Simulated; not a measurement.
# KScO3 (Pm-3m): equation of state with a fit

Where is the equilibrium volume of KScO3 (Pm-3m), and how stiff is it? A script is to give an equation of state with a fit; the system is KScO3 (Pm-3m).

Computed with the Python package of the program. Level of theory: DFT r2SCAN, plane waves, PAW.

## (1) Starting point

It takes space group Pm-3m (No. 221, cubic). Conventional cell: a = 4.211 Å, b = 4.211 Å, c = 4.211 Å, α = 90.00°, β = 90.00°, γ = 90.00°. K (site symmetry m-3m) has 12 O at 2.98 Å as nearest neighbours. Sc (site symmetry m-3m) has 6 O at 2.11 Å as nearest neighbours. O (site symmetry 4/mmm) has 2 Sc at 2.11 Å and 4 K at 2.98 Å as nearest neighbours.

No structure file is read: the coordinates are typed or built in the script.

## (2) The code

The input, eos.py:

```python
# -*- coding: utf-8 -*-
"""Equation of state of KScO3."""

import dft as az
import numpy as np
from pymatgen.analysis.eos import EOS

vectors0 = np.array([
    [4.210657, 0.0, 0.0],
    [0.0, 4.210657, 0.0],
    [0.0, 0.0, 4.210657],
])
sites = [
    ("K", (0.0, 0.0, 0.0)),
    ("Sc", (0.5, 0.5, 0.5)),
    ("O", (0.5, 0.5, 0.0)),
    ("O", (0.5, 0.0, 0.5)),
    ("O", (0.0, 0.5, 0.5)),
]


def build(cell):
    crystal = az.Crystal(lattice=az.Lattice.of(cell))
    for symbol, position in sites:
        crystal = crystal.atom(symbol, position)
    return crystal

# scale the volume, keep shape and fractions
volumes, energies = [], []
for scale in np.linspace(0.9, 1.1, 9):
    cell = vectors0 * scale ** (1 / 3)
    model = (
        build(cell).calculation()
        .scf(tolerance=1e-07)
        .occupations("fermi_dirac", width=0.15)
        .functional(az.Functional.R2SCAN)
        .basis(600)
        .kpoints(6, 6, 6)
    )
    r = model.run().report
    volumes.append(abs(np.linalg.det(cell)) / len(sites))
    energies.append(r["free_energy_ev"] / len(sites))
    print(f"V = {volumes[-1]:8.4f} A^3/atom  F = {energies[-1]:.5f} eV/atom")

for form in ["birch_murnaghan", "vinet", "pourier_tarantola"]:
    fit = EOS(eos_name=form).fit(volumes, energies)
    print(f"{form:18s} V0 {fit.v0:8.4f} A^3/atom  B0 {fit.b0_GPa:7.1f} GPa  B1 {fit.b1:5.2f}")
```

## (3) The run

Command:

```
> python eos.py
```

What it wrote:

```text
V =  13.4376 A^3/atom  F = -1078.21176 eV/atom
V =  13.8109 A^3/atom  F = -1078.22592 eV/atom
V =  14.1841 A^3/atom  F = -1078.23259 eV/atom
V =  14.5574 A^3/atom  F = -1078.23271 eV/atom
V =  14.9307 A^3/atom  F = -1078.22711 eV/atom
V =  15.3039 A^3/atom  F = -1078.21647 eV/atom
V =  15.6772 A^3/atom  F = -1078.20146 eV/atom
V =  16.0505 A^3/atom  F = -1078.18261 eV/atom
V =  16.4237 A^3/atom  F = -1078.16042 eV/atom
birch_murnaghan    V0  14.3758 A^3/atom  B0   100.9 GPa  B1  4.17
vinet              V0  14.3763 A^3/atom  B0   101.0 GPa  B1  4.11
pourier_tarantola  V0  14.3769 A^3/atom  B0   101.0 GPa  B1  4.05
```

It took 28 s on 1 thread of Intel Xeon 6975P-C (Granite Rapids), shared host; peak memory 0.7 GiB.

Lines on the test bed's own set-up are left out of the output.

## (4) What each run gave

The 9 runs, in the order started:

```
run  volume (Å³/atom)  energy from run 4 (meV/atom)  SCF cycles  CPU time (s)
  1            13.438                         20.95           7           2.9
  2            13.811                          6.80           7           2.6
  3            14.184                          0.12           7           2.8
  4            14.557                          0.00           7           2.8
  5            14.931                          5.61           7           2.7
  6            15.304                         16.24           7           2.8
  7            15.677                         31.25           7           2.8
  8            16.050                         50.10           7           2.9
  9            16.424                         72.29           7             3
```

Energies are free energies F = E - TS of the smeared occupations. 

## (5) What came out

| quantity | value |
| --- | --- |
| runs compared | 9 |
| range of energy | 72.29 meV/atom |
| lowest point, volume (Å³/atom) | 14.557 |
| equilibrium volume (fit) | 14.38 Å³/atom |
| bulk modulus (fit) | 101 GPa |

What this shows: A third-order Birch-Murnaghan fit through the 9 points has its minimum at 14.38 Å³ an atom, 3.7 % below the typed cell, with a bulk modulus of 101 GPa and dB/dP = 4.2. From that minimum the energy rises by 21.7 meV an atom on the compressed side and 73.0 meV on the expanded side. Caveats:
- No spin polarisation was allowed.
- The mesh is modest for a metal, so energies can be off by several to tens of meV an atom and pressures by half a GPa or more; differences at equal mesh fare better.
- A Fermi-Dirac width this large means warm electrons, whose thermal share enters the free energy.
- The structure comes from a database of computed cells and needn't be a stable or known phase.
